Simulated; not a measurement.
# CH₆GaN: single points with varied inputs, part 2 of 2

Gaussian basis; the settings change from run to run. The steps go on from the part before.

### Step 7. HSE06/def2-TZVP

in.yaml

```yaml
crystal:
  periodic: [false, false, false]
  atoms:
    - {symbol: C, position_ang: [-0.422704, 0.993534, -0.683432]}
    - {symbol: N, position_ang: [0.451283, -0.099717, -0.331798]}
    - {symbol: Ga, position_ang: [0.296967, -1.236250, 1.074449]}
    - {symbol: H, position_ang: [-1.239003, 1.061827, 0.039452]}
    - {symbol: H, position_ang: [-0.875928, 0.863893, -1.674148]}
    - {symbol: H, position_ang: [0.095732, 1.960495, -0.680580]}
    - {symbol: H, position_ang: [1.224653, -0.208336, -0.968957]}
    - {symbol: H, position_ang: [1.397334, -2.334898, 1.210557]}
    - {symbol: H, position_ang: [-0.928323, -1.000558, 2.014448]}
basis:
  gaussian: {orbitals: def2-TZVP}
hamiltonian: {xc: {name: HSE06}}
output: {forces: true}
```

The run is started by

```
dft run in.yaml --threads 4 --pin off --events-out ev --progress --plain --max-ram 10444MiB
```

Standard output:

```text
Functional definition: HSE06
  name "HSE06"
  cite "Heyd, Scuseria & Ernzerhof, J. Chem. Phys. 118, 8207 (2003) doi:10.1063/1.1564060"
  cite "Krukau, Vydrov, Izmaylov & Scuseria, J. Chem. Phys. 125, 224106 (2006) doi:10.1063/1.2404663"
  cite "Heyd & Scuseria, J. Chem. Phys. 120, 7274 (2004) doi:10.1063/1.1668634"
  cite "Ernzerhof & Perdew, J. Chem. Phys. 109, 3313 (1998) doi:10.1063/1.476928"
  cite "Perdew, Burke & Ernzerhof, Phys. Rev. Lett. 77, 3865 (1996) doi:10.1103/PhysRevLett.77.3865"
  parent pbe
  parameter a = 0.25
  parameter omega = 0.11/bohr
  # The whole range is PBE's own exchange, as in plane waves. The composition of these papers is wPBEh.
  exchange = pbe_x - a*pbe_x_sr(omega) + a*exact_x_sr(omega)
  correlation = pbe_c
1012 factors; their error is unknown
80 factors; integrals over basis functions are off by at most 4.7e-7 eV
mean field evaluation 1: about -54984.1277 eV, gradient 6.8e1 eV
mean field evaluation 2: about -54944.4355 eV, gradient 1.3e2 eV
mean field evaluation 4: about -54993.1861 eV, gradient 9.5e0 eV
mean field evaluation 8: about -54993.3524 eV, gradient 1.8e-1 eV
mean field evaluation 16: about -54993.5363 eV, gradient 5.4e-5 eV
mean field -54993.53630749 eV, -2020.9751833426 hartree, gradient 5.4e-5 eV, S^2 0.000000; 0 other end points of the search recorded, 0 dependent functions left out
the calculation of the forces begins
reference -54993.53635015 eV, -2020.9751849102 hartree; 25, 25 occupied and 121, 121 virtual orbitals, 1012 factors
Total energy: -54993.53635015 eV, -2020.9751849102 hartree
Atom 0 at    -0.422704     0.993534    -0.683432 Å, force    -0.002508     0.005620    -0.004026 eV/Å
Atom 1 at     0.451283    -0.099717    -0.331798 Å, force    -0.005028     0.015068    -0.011201 eV/Å
Atom 2 at     0.296967    -1.236250     1.074449 Å, force     0.002210    -0.017475     0.018496 eV/Å
Atom 3 at    -1.239003     1.061827     0.039452 Å, force    -0.002241     0.001524     0.000817 eV/Å
Atom 4 at    -0.875928     0.863893    -1.674148 Å, force    -0.002822     0.001412    -0.006400 eV/Å
Atom 5 at     0.095732     1.960495    -0.680580 Å, force     0.002000     0.005681    -0.001411 eV/Å
Atom 6 at     1.224653    -0.208336    -0.968957 Å, force     0.009316    -0.001096    -0.007989 eV/Å
Atom 7 at     1.397334    -2.334898     1.210557 Å, force     0.008857    -0.010202     0.002184 eV/Å
Atom 8 at    -0.928323    -1.000558     2.014448 Å, force    -0.009784    -0.000531     0.009530 eV/Å
Dipole moment:     0.040488     0.116065    -0.167985 e Å
```

Run time: 1.9 s. Hardware: 4 threads of Arm Neoverse V1, shared host.

Largest force 0.026 eV/Å, dipole 1.00 D.

### Step 8. r2SCAN0/def2-mTZVPP

in.yaml, as its differences from that of step 7:

```diff
@@ -13,4 +13,4 @@
 basis:
-  gaussian: {orbitals: def2-TZVP}
-hamiltonian: {xc: {name: HSE06}}
+  gaussian: {orbitals: def2-mTZVPP}
+hamiltonian: {xc: {name: r2SCAN0}}
 output: {forces: true}
```

The command is unchanged.

Standard output:

```text
Functional definition: r2SCAN0
  name "r2SCAN0"
  cite "Bursch, Neugebauer, Ehlert & Grimme, J. Chem. Phys. 156, 134105 (2022) doi:10.1063/5.0086040"
  cite "Furness, Kaplan, Ning, Perdew & Sun, J. Phys. Chem. Lett. 11, 8208 (2020) doi:10.1021/acs.jpclett.0c02405"
  cite "Furness, Kaplan, Ning, Perdew & Sun, J. Phys. Chem. Lett. 11, 9248 (2020) doi:10.1021/acs.jpclett.0c03077"
  parent r2scan
  parameter a = 0.25
  parameter k0 = 0.174
  parameter k1 = 0.065
  parameter a1 = 4.9479
  exchange = (1 - a)*r2scan_x(k0 = k0, k1 = k1, a1 = a1) + a*exact_x
  correlation = r2scan_c
1015 factors; integrals over basis functions are off by at most 1.0e-3 eV
mean field evaluation 1: about -54993.6471 eV, gradient 5.9e1 eV
mean field evaluation 2: about -54971.6387 eV, gradient 1.1e2 eV
mean field evaluation 4: about -55000.5508 eV, gradient 5.4e0 eV
mean field evaluation 8: about -55000.7154 eV, gradient 3.2e-1 eV
mean field evaluation 16: about -55000.7155 eV, gradient 3.2e-5 eV
mean field -55000.71552723 eV, -2021.2390148018 hartree, gradient 3.2e-5 eV, S^2 0.000000; 0 other end points of the search recorded, 0 dependent functions left out
the calculation of the forces begins
reference -55000.71553683 eV, -2021.2390151544 hartree; 25, 25 occupied and 84, 84 virtual orbitals, 1015 factors
Total energy: -55000.71553683 eV, -2021.2390151544 hartree
Atom 0 at    -0.422704     0.993534    -0.683432 Å, force    -0.100884     0.130274    -0.045426 eV/Å
Atom 1 at     0.451283    -0.099717    -0.331798 Å, force     0.126298    -0.103226    -0.009123 eV/Å
Atom 2 at     0.296967    -1.236250     1.074449 Å, force    -0.017892    -0.007473     0.027252 eV/Å
Atom 3 at    -1.239003     1.061827     0.039452 Å, force     0.108908    -0.019952    -0.084170 eV/Å
Atom 4 at    -0.875928     0.863893    -1.674148 Å, force     0.061387     0.007082     0.124503 eV/Å
Atom 5 at     0.095732     1.960495    -0.680580 Å, force    -0.056973    -0.127707     0.003523 eV/Å
Atom 6 at     1.224653    -0.208336    -0.968957 Å, force    -0.136199     0.038336     0.090925 eV/Å
Atom 7 at     1.397334    -2.334898     1.210557 Å, force    -0.104780     0.105978    -0.014889 eV/Å
Atom 8 at    -0.928323    -1.000558     2.014448 Å, force     0.120135    -0.023312    -0.092596 eV/Å
Dipole moment:     0.029889     0.107164    -0.147777 e Å
```

Run time: 2.4 s. Hardware: 4 threads of Arm Neoverse V1, shared host.

Largest force 0.171 eV/Å, dipole 0.89 D.

### Step 9. PBE0/def2-mTZVPP

This run has atoms shaken by 0.03 Å, a point charge of 2.00 e beside it, the search for lower states set to off.

in.yaml

```yaml
crystal:
  periodic: [false, false, false]
  atoms:
    - {symbol: C, position_ang: [-0.385659, 0.943909, -0.717315]}
    - {symbol: N, position_ang: [0.505902, -0.062869, -0.315440]}
    - {symbol: Ga, position_ang: [0.305289, -1.252109, 1.033872]}
    - {symbol: H, position_ang: [-1.194109, 1.029085, 0.063761]}
    - {symbol: H, position_ang: [-0.859695, 0.875835, -1.700392]}
    - {symbol: H, position_ang: [0.041173, 1.965101, -0.675990]}
    - {symbol: H, position_ang: [1.227999, -0.192816, -0.979479]}
    - {symbol: H, position_ang: [1.386017, -2.327250, 1.172236]}
    - {symbol: H, position_ang: [-0.919762, -1.005645, 1.990317]}
basis:
  gaussian: {orbitals: def2-mTZVPP, point_charges: [{charge: 2.00, position_ang: [5.118, 0.336, -0.504]}]}
hamiltonian: {xc: {name: PBE0}}
scf: {lower_state_search: off}
output: {forces: true}
```

The command is unchanged.

Standard output:

```text
Functional definition: PBE0
  name "PBE0"
  cite "Adamo & Barone, J. Chem. Phys. 110, 6158 (1999) doi:10.1063/1.478522"
  cite "Perdew, Burke & Ernzerhof, Phys. Rev. Lett. 77, 3865 (1996) doi:10.1103/PhysRevLett.77.3865"
  parent pbe
  parameter a = 0.25
  parameter kappa = 0.804
  parameter beta = 0.06672455060314922
  exchange = (1 - a)*pbe_x(kappa = kappa, mu = beta*pi^2/3) + a*exact_x
  correlation = pbe_c(beta = beta)
these checks for a lower state are left out or cut short: stability, starts, cluster_reference, orbital_swaps, neighbouring_geometries, increment
1013 factors; integrals over basis functions are off by at most 1.0e-3 eV
mean field evaluation 1: about -54985.0503 eV, gradient 6.6e1 eV
mean field evaluation 2: about -54955.0642 eV, gradient 1.2e2 eV
mean field evaluation 4: about -54993.3829 eV, gradient 7.0e0 eV
mean field evaluation 8: about -54993.5747 eV, gradient 4.0e-1 eV
mean field evaluation 16: about -54993.5751 eV, gradient 2.2e-5 eV
mean field -54993.57505279 eV, -2020.9766072059 hartree, gradient 2.8e-6 eV, S^2 0.000000; 0 other end points of the search recorded, 0 dependent functions left out
the calculation of the forces begins
reference -54993.57508398 eV, -2020.9766083523 hartree; 25, 25 occupied and 84, 84 virtual orbitals, 1013 factors
Total energy: -54993.57508398 eV, -2020.9766083523 hartree
Atom 0 at    -0.385659     0.943909    -0.717315 Å, force    -1.876630     2.364300     1.205671 eV/Å
Atom 1 at     0.505902    -0.062869    -0.315440 Å, force     0.979657    -0.550139     0.097120 eV/Å
Atom 2 at     0.305289    -1.252109     1.033872 Å, force    -1.123236    -0.048806     0.818780 eV/Å
Atom 3 at    -1.194109     1.029085     0.063761 Å, force     0.437958    -0.245614    -0.917821 eV/Å
Atom 4 at    -0.859695     0.875835    -1.700392 Å, force     0.046631    -0.544716    -0.026316 eV/Å
Atom 5 at     0.041173     1.965101    -0.675990 Å, force     0.214414    -0.227811    -0.133329 eV/Å
Atom 6 at     1.227999    -0.192816    -0.979479 Å, force     0.578371    -0.407991    -0.806060 eV/Å
Atom 7 at     1.386017    -2.327250     1.172236 Å, force     0.606058    -0.252649    -0.080495 eV/Å
Atom 8 at    -0.919762    -1.005645     1.990317 Å, force     0.299422    -0.058916    -0.242126 eV/Å
Dipole moment:    -0.380786     0.003660    -0.080719 e Å
Checks for a lower state left out: stability, starts, cluster_reference, orbital_swaps, neighbouring_geometries, increment
```

It took 1.1 s on 4 threads of Arm Neoverse V1, shared host.

Largest force 3.250 eV/Å, dipole 1.87 D.

### Step 10. wPBEh/def2-mTZVP

Options: a grid of angular degree 11, relativity set to none.

in.yaml

```yaml
crystal:
  periodic: [false, false, false]
  atoms:
    - {symbol: C, position_ang: [-0.422704, 0.993534, -0.683432]}
    - {symbol: N, position_ang: [0.451283, -0.099717, -0.331798]}
    - {symbol: Ga, position_ang: [0.296967, -1.236250, 1.074449]}
    - {symbol: H, position_ang: [-1.239003, 1.061827, 0.039452]}
    - {symbol: H, position_ang: [-0.875928, 0.863893, -1.674148]}
    - {symbol: H, position_ang: [0.095732, 1.960495, -0.680580]}
    - {symbol: H, position_ang: [1.224653, -0.208336, -0.968957]}
    - {symbol: H, position_ang: [1.397334, -2.334898, 1.210557]}
    - {symbol: H, position_ang: [-0.928323, -1.000558, 2.014448]}
basis:
  gaussian: {orbitals: def2-mTZVP, final_grid: {core_spheres: 5, valence_spheres: 4, degree: 11}}
hamiltonian: {xc: {name: wPBEh}, pseudopotentials: {relativity: none}}
```

Same command.

Standard output:

```text
Functional definition: wPBEh
  name "wPBEh"
  cite "Heyd, Scuseria & Ernzerhof, J. Chem. Phys. 118, 8207 (2003) doi:10.1063/1.1564060"
  cite "Krukau, Vydrov, Izmaylov & Scuseria, J. Chem. Phys. 125, 224106 (2006) doi:10.1063/1.2404663"
  cite "Heyd & Scuseria, J. Chem. Phys. 120, 7274 (2004) doi:10.1063/1.1668634"
  cite "Ernzerhof & Perdew, J. Chem. Phys. 109, 3313 (1998) doi:10.1063/1.476928"
  cite "Perdew, Burke & Ernzerhof, Phys. Rev. Lett. 77, 3865 (1996) doi:10.1103/PhysRevLett.77.3865"
  parent pbe
  parameter a = 0.25
  parameter omega = 0.11/bohr
  exchange = wpbe_x - a*pbe_x_sr(omega) + a*exact_x_sr(omega)
  correlation = pbe_c
1000 factors; their error is unknown
106 factors; integrals over basis functions are off by at most 3.6e-7 eV
mean field evaluation 1: about -54983.8693 eV, gradient 6.9e1 eV
mean field evaluation 2: about -54943.1698 eV, gradient 1.3e2 eV
mean field evaluation 4: about -54993.1275 eV, gradient 9.9e0 eV
mean field evaluation 8: about -54993.3002 eV, gradient 5.4e-1 eV
mean field evaluation 16: about -54993.4946 eV, gradient 1.3e-4 eV
mean field -54993.49464055 eV, -2020.9736521107 hartree, gradient 6.8e-5 eV, S^2 0.000000; 0 other end points of the search recorded, 0 dependent functions left out
reference -54993.49466955 eV, -2020.9736531765 hartree; 25, 25 occupied and 67, 67 virtual orbitals, 1000 factors
Total energy: -54993.49466955 eV, -2020.9736531765 hartree
```

Run time: 0.65 s. Hardware: 4 threads of Arm Neoverse V1, shared host.

### Step 11. All runs side by side

| level | charge | multiplicity | geometry | functions | energy (eV) | time |
| --- | --- | --- | --- | --- | --- | --- |
| revPBE0/cc-pVDZ | 0 | 1 | scaled | 85 | -54996.861 | 0.75 s |
| PBE0/cc-pVTZ-DK | 0 | 1 | relaxed | 187 | -55512.551 | 1.6 s |
| PBEsol/cc-pVDZ | 0 | 1 | relaxed | 85 | -54940.246 | 1.4 s |
| B2PLYP/def2-TZVPD | 0 | 1 | relaxed | 182 | -54991.500 | 3.6 s |
| PBE0-DH/def2-TZVP | 0 | 1 | relaxed | 146 | -54990.804 | 1.4 s |
| HSE06/def2-TZVP | 0 | 1 | relaxed | 146 | -54993.536 | 1.9 s |
| r2SCAN0/def2-mTZVPP | 0 | 1 | relaxed | 109 | -55000.716 | 2.4 s |
| PBE0/def2-mTZVPP | 0 | 1 | shaken, point charge | 109 | -54993.575 | 1.1 s |
| wPBEh/def2-mTZVP | 0 | 1 | relaxed | 92 | -54993.495 | 0.65 s |

### Step 12. Results

The summary covers parts 1 to 2.

| quantity | value |
| --- | --- |
| runs | 9 |
| quickest | wPBEh/def2-mTZVP, 0.65 s |
| slowest | B2PLYP/def2-TZVPD, 3.6 s |
| spread of total energies, same state and geometry | 572.3 eV |
| dipole, same state and geometry | 0.89 to 1.42 D |

In words: B2PLYP/def2-TZVPD took 6 times as long as wPBEh/def2-mTZVP. The jobs differ in tasks and options as well as level. The totals spread over 572 eV; they can't be compared across methods or bases. Some of these runs are scalar-relativistic and others not, which shifts the totals of all-electron atoms past neon by eV; core potentials, where a basis has them, take the core out of the total altogether. At the PBE0-D4/def2-TZVP geometry and in the same state, runs without warnings or point charges leave forces up to 0.84 eV/Å (PBEsol/cc-pVDZ), against 2.5 eV/Å where the atoms were moved. At that geometry and state the dipole changes by 60 % between the lowest and highest value.
